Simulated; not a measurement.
# Ni₃Ge: a line through a two-coordinate scan, part 2 of 2

One line of a two-coordinate grid on Ni₃Ge (Pm-3m, No. 221; 4 atoms in the cell): total spin moment of the cell, held fixed is varied, at volume per atom = 9.98 Å³.

DFT LDA, scalar-relativistic, plane waves, PAW. The steps go on from the part before.

## 7. Point (9.98 Å³, 1.500 μB)

input.yaml

```yaml
crystal:
  lattice:
    - [3.4174420872, 0.0, 0.0]
    - [0.0, 3.4174420872, 0.0]
    - [0.0, 0.0, 3.4174420872]
  atoms:
    - { symbol: Ni, position: [0.5, 0.0, 0.5], spin: 0.5 }
    - { symbol: Ni, position: [0.0, 0.5, 0.5], spin: 0.5 }
    - { symbol: Ni, position: [0.5, 0.5, 0.0], spin: 0.5 }
    - { symbol: Ge, position: [0.0, 0.0, 0.0] }
basis:
  ecutwfc: 520.0
kpoints:
  mp_grid: { grid: [12, 12, 12] }
hamiltonian:
  xc: lda
  pseudopotentials: { kind: paw }
scf:
  occupations: { method: gaussian, width: 0.15 }
  lower_state_search: "off"
output:
  forces: true
  stress: true
  eigenvalues: true
  populations: true
magnetization:
  spin_polarized: true
  initial_magnetization: 1.5
  spin_locking: { lock_magnetization: hard }
```

Launch:

```sh
> dft run input.yaml --threads 4 --pin off --max-ram 8192MiB --backend cpu --events-out ev --progress --plain --runs-dir out
```

The log of the run, shortened:

```text
Warning: output.stress: scf.convergence.dr2_threshold = 1e-7 eV (the SCF's general default) is looser than the 4e-10 eV advised for a printed stress (1e-10 eV for each atom of the cell: 4). What an SCF threshold leaves in a stress goes as its square root, and in the free energy as the [...]
Warning: RAYON_NUM_THREADS=4 ignored (pool sized by the plan → 4); use --threads N
[...]
Pseudopotentials: kind: paw
Pseudopotential: Ni, paw, valence charge 18, recommended cutoff 420 eV (normal), Ni.paw
Pseudopotential: Ge, paw, valence charge 14, recommended cutoff 420 eV (normal), Ge.paw
Functional definition: SPW92
[...]
Crystal: 4 atoms, lattice volume = 39.912 Å³
Basis set: ecut = 520 eV, 1045 PW (Γ)
Bands: 42, of which v1, the nominal top of the filled ones, is band 34 counted from 1 (33 counted from 0)
Symmetry: 48 space group operations
Space group: Pm-3m (ITA 221), of the structure as read, at distance tolerance 3.4e-5 Å
Magnetic group: BNS 221.92 (UNI 1594), of the structure as read, at distance tolerance 3.4e-5 Å
k-points: 84 of 1728
[...]
Per-site moments (μB) at R_I (Å): [(0.49156714559810794, 0.9968047955957143), (0.49156714559810805, 0.9968047955957143), (0.4915671455981074, 0.9968047955957143), (0.02586622986545044, 0.9968047955957143)]
Free energy (F): -21536.756932 eV
[...]
E sigma→0 (E₀):  -21536.741325 eV
Entropy (-TS):   -0.031215 eV (-7.804 meV/atom)
Fermi energy:    20.837027 (↑ 21.285159, ↓ 20.388894) eV
[...]
--- Forces (eV/Å), atoms counted from 1 ---
  atom   1  Ni    -0.00000000    -0.00000000    -0.00000000
  atom   2  Ni     0.00000000     0.00000000     0.00000000
  atom   3  Ni     0.00000000    -0.00000000     0.00000000
  atom   4  Ge     0.00000000    -0.00000000     0.00000000
[...]
--- Stress (GPa, compression-positive) ---
       20.193758       0.000000       0.000000
       -0.000000      20.193758       0.000000
        0.000000       0.000000      20.193758
  P = ⅓ Tr σ = 20.1938 GPa (201.938 kbar)
--- Band table (eV; the first three rows and the last of 168) ---
[...]
--- Löwdin populations: 4 sites ---
  site symbol       q [e]    m [muB]
     0     Ni     17.6056     0.4689
     1     Ni     17.6056     0.4689
     2     Ni     17.6056     0.4689
     3     Ge     14.5815     0.1154
  spilling = 0.008850 (of n_electrons = 68.000000)
```

Wall time 16 s (4 threads of Arm Neoverse N1, shared host); peak memory 0.55 GiB.

## 8. The run at (9.98 Å³, 1.875 μB)

Changes to input.yaml since step 7:

```diff
@@ -6,5 +6,5 @@
   atoms:
-    - { symbol: Ni, position: [0.5, 0.0, 0.5], spin: 0.5 }
-    - { symbol: Ni, position: [0.0, 0.5, 0.5], spin: 0.5 }
-    - { symbol: Ni, position: [0.5, 0.5, 0.0], spin: 0.5 }
+    - { symbol: Ni, position: [0.5, 0.0, 0.5], spin: 0.625 }
+    - { symbol: Ni, position: [0.0, 0.5, 0.5], spin: 0.625 }
+    - { symbol: Ni, position: [0.5, 0.5, 0.0], spin: 0.625 }
     - { symbol: Ge, position: [0.0, 0.0, 0.0] }
@@ -27,3 +27,3 @@
   spin_polarized: true
-  initial_magnetization: 1.5
+  initial_magnetization: 1.875
   spin_locking: { lock_magnetization: hard }
```

Launch:

```sh
> dft run input.yaml --threads 4 --pin off --max-ram 8192MiB --backend cpu --events-out ev --progress --plain --runs-dir out
```

The log of the run, shortened:

```text
[...]
SCF converged after 10 iterations
Stability checked in part: among states of this total moment the steps that led to this state did not find it unstable. No probe was made; neither looks for a lower state of another moment (fixed_total_moment; see scf.lower_state_search)
Magnetization: 1.8750 μB (34.9375 up, 33.0625 down)
Absolute magnetization: 1.8964 μB (∫|ρ↑−ρ↓|, with the PAW one-centre terms)
Spin contamination: 0.0076 ħ² per cell (⟨S²⟩ above its minimum at these occupations)
Per-site moments (μB) at R_I (Å): [(0.6006247643284695, 0.9968047955957143), (0.6006247643284689, 0.9968047955957143), (0.6006247643284687, 0.9968047955957143), (0.04572769784394661, 0.9968047955957143)]
Free energy (F): -21536.568109 eV
[...]
E sigma→0 (E₀):  -21536.554616 eV
Entropy (-TS):   -0.026987 eV (-6.747 meV/atom)
Fermi energy:    20.864730 (↑ 21.435253, ↓ 20.294207) eV
[...]
--- Forces (eV/Å), atoms counted from 1 ---
  atom   1  Ni     0.00000000    -0.00000000    -0.00000000
  atom   2  Ni     0.00000000    -0.00000000    -0.00000000
  atom   3  Ni     0.00000000     0.00000000     0.00000000
  atom   4  Ge     0.00000000     0.00000000     0.00000000
[...]
--- Stress (GPa, compression-positive) ---
       21.473091       0.000000       0.000000
        0.000000      21.473091       0.000000
        0.000000       0.000000      21.473091
  P = ⅓ Tr σ = 21.4731 GPa (214.731 kbar)
--- Band table (eV; the first three rows and the last of 168) ---
[...]
--- Löwdin populations: 4 sites ---
  site symbol       q [e]    m [muB]
     0     Ni     17.5933     0.5692
     1     Ni     17.5933     0.5692
     2     Ni     17.5933     0.5692
     3     Ge     14.6184     0.1824
  spilling = 0.008850 (of n_electrons = 68.000000)
```

Wall time 16 s (4 threads of Arm Neoverse N1, shared host); peak memory 0.56 GiB.

## 9. Grid point (9.98 Å³, 2.250 μB)

Changes to input.yaml since step 8:

```diff
@@ -6,5 +6,5 @@
   atoms:
-    - { symbol: Ni, position: [0.5, 0.0, 0.5], spin: 0.625 }
-    - { symbol: Ni, position: [0.0, 0.5, 0.5], spin: 0.625 }
-    - { symbol: Ni, position: [0.5, 0.5, 0.0], spin: 0.625 }
+    - { symbol: Ni, position: [0.5, 0.0, 0.5], spin: 0.75 }
+    - { symbol: Ni, position: [0.0, 0.5, 0.5], spin: 0.75 }
+    - { symbol: Ni, position: [0.5, 0.5, 0.0], spin: 0.75 }
     - { symbol: Ge, position: [0.0, 0.0, 0.0] }
@@ -27,3 +27,3 @@
   spin_polarized: true
-  initial_magnetization: 1.875
+  initial_magnetization: 2.25
   spin_locking: { lock_magnetization: hard }
```

Launch:

```sh
> dft run input.yaml --threads 4 --pin off --max-ram 8192MiB --backend cpu --events-out ev --progress --plain --runs-dir out
```

The log of the run, shortened:

```text
[...]
SCF converged after 10 iterations
Stability checked in part: among states of this total moment the steps that led to this state did not find it unstable. No probe was made; neither looks for a lower state of another moment (fixed_total_moment; see scf.lower_state_search)
Magnetization: 2.2500 μB (35.1250 up, 32.8750 down)
Absolute magnetization: 2.2590 μB (∫|ρ↑−ρ↓|, with the PAW one-centre terms)
Spin contamination: 0.0080 ħ² per cell (⟨S²⟩ above its minimum at these occupations)
Per-site moments (μB) at R_I (Å): [(0.7040732217191354, 0.9968047955957143), (0.704073221719136, 0.9968047955957143), (0.7040732217191356, 0.9968047955957143), (0.0723108872733582, 0.9968047955957143)]
Free energy (F): -21536.325404 eV
[...]
E sigma→0 (E₀):  -21536.308586 eV
Entropy (-TS):   -0.033637 eV (-8.409 meV/atom)
Fermi energy:    20.931725 (↑ 21.651256, ↓ 20.212195) eV
[...]
--- Forces (eV/Å), atoms counted from 1 ---
  atom   1  Ni     0.00000000    -0.00000000    -0.00000000
  atom   2  Ni     0.00000000     0.00000000    -0.00000000
  atom   3  Ni     0.00000000     0.00000000     0.00000000
  atom   4  Ge     0.00000000    -0.00000000     0.00000000
[...]
--- Stress (GPa, compression-positive) ---
       23.193837      -0.000000       0.000000
       -0.000000      23.193837       0.000000
        0.000000       0.000000      23.193837
  P = ⅓ Tr σ = 23.1938 GPa (231.938 kbar)
--- Band table (eV; the first three rows and the last of 168) ---
[...]
--- Löwdin populations: 4 sites ---
  site symbol       q [e]    m [muB]
     0     Ni     17.5807     0.6633
     1     Ni     17.5807     0.6633
     2     Ni     17.5807     0.6633
     3     Ge     14.6573     0.2643
  spilling = 0.008835 (of n_electrons = 68.000000)
```

It took 16 s on 4 threads of Arm Neoverse N1, shared host; peak memory 0.56 GiB.

## 10. Point (9.98 Å³, 2.625 μB)

Changes to input.yaml since step 9:

```diff
@@ -6,5 +6,5 @@
   atoms:
-    - { symbol: Ni, position: [0.5, 0.0, 0.5], spin: 0.75 }
-    - { symbol: Ni, position: [0.0, 0.5, 0.5], spin: 0.75 }
-    - { symbol: Ni, position: [0.5, 0.5, 0.0], spin: 0.75 }
+    - { symbol: Ni, position: [0.5, 0.0, 0.5], spin: 0.875 }
+    - { symbol: Ni, position: [0.0, 0.5, 0.5], spin: 0.875 }
+    - { symbol: Ni, position: [0.5, 0.5, 0.0], spin: 0.875 }
     - { symbol: Ge, position: [0.0, 0.0, 0.0] }
@@ -27,3 +27,3 @@
   spin_polarized: true
-  initial_magnetization: 2.25
+  initial_magnetization: 2.625
   spin_locking: { lock_magnetization: hard }
```

Launch:

```sh
> dft run input.yaml --threads 4 --pin off --max-ram 8192MiB --backend cpu --events-out ev --progress --plain --runs-dir out
```

The log of the run, shortened:

```text
Warning: output.stress: scf.convergence.dr2_threshold = 1e-7 eV (the SCF's general default) is looser than the 4e-10 eV advised for a printed stress (1e-10 eV for each atom of the cell: 4). What an SCF threshold leaves in a stress goes as its square root, and in the free energy as the [...]
Warning: RAYON_NUM_THREADS=4 ignored (pool sized by the plan → 4); use --threads N
[...]
[... 4 set-up lines as earlier in the session ...]
[...]
Crystal: 4 atoms, lattice volume = 39.912 Å³
Basis set: ecut = 520 eV, 1045 PW (Γ)
Bands: 43, of which v1, the nominal top of the filled ones, is band 34 counted from 1 (33 counted from 0)
[... 2 set-up lines as earlier in the session ...]
Magnetic group: BNS 221.92 (UNI 1594), of the structure as read, at distance tolerance 3.4e-5 Å
k-points: 84 of 1728
[...]
Per-site moments (μB) at R_I (Å): [(0.802706856534665, 0.9968047955957143), (0.8027068565346653, 0.9968047955957143), (0.802706856534665, 0.9968047955957143), (0.10406520317993671, 0.9968047955957143)]
Free energy (F): -21536.026590 eV
[...]
E sigma→0 (E₀):  -21536.008467 eV
Entropy (-TS):   -0.036244 eV (-9.061 meV/atom)
Fermi energy:    21.034080 (↑ 21.927526, ↓ 20.140634) eV
[...]
--- Forces (eV/Å), atoms counted from 1 ---
  atom   1  Ni     0.00000000    -0.00000000     0.00000000
  atom   2  Ni     0.00000000    -0.00000000    -0.00000000
  atom   3  Ni     0.00000000    -0.00000000    -0.00000000
  atom   4  Ge     0.00000000     0.00000000    -0.00000000
[...]
--- Stress (GPa, compression-positive) ---
       25.184900      -0.000000       0.000000
       -0.000000      25.184900       0.000000
        0.000000       0.000000      25.184900
  P = ⅓ Tr σ = 25.1849 GPa (251.849 kbar)
--- Band table (eV; the first three rows and the last of 168) ---
[...]
--- Löwdin populations: 4 sites ---
  site symbol       q [e]    m [muB]
     0     Ni     17.5657     0.7515
     1     Ni     17.5657     0.7515
     2     Ni     17.5657     0.7515
     3     Ge     14.7014     0.3588
  spilling = 0.008846 (of n_electrons = 68.000000)
```

It took 16 s on 4 threads of Arm Neoverse N1, shared host; peak memory 0.56 GiB.

## 11. The line in numbers

The summary covers parts 1 to 2.

```
total spin moment of the cell, held fixed (μB)  step  energy (meV/atom)  pressure (GPa)  absolute magnetic moment (μB per cell)
                                         0.000     3                  0            17.1                                    0.00
                                         0.375     4                  8            17.4                                    0.41
                                         0.750     5                 32            18.0                                    0.78
                                         1.125     6                 64            19.0                                    1.16
                                         1.500     7                102            20.2                                    1.53
                                         1.875     8                149            21.5                                    1.90
                                         2.250     9                210            23.2                                    2.26
                                         2.625    10                285            25.2                                    2.63
                                         3.000     –                377            27.6                                    3.00
```

Energies count from the lowest point of the line. Rows without a step come from runs not printed here or follow by symmetry.

What this shows: The highest point computed, at 3.000 μB, lies 377 meV/atom above the lowest. This is one cut through a surface in two coordinates; the map's lowest point lies off it. 
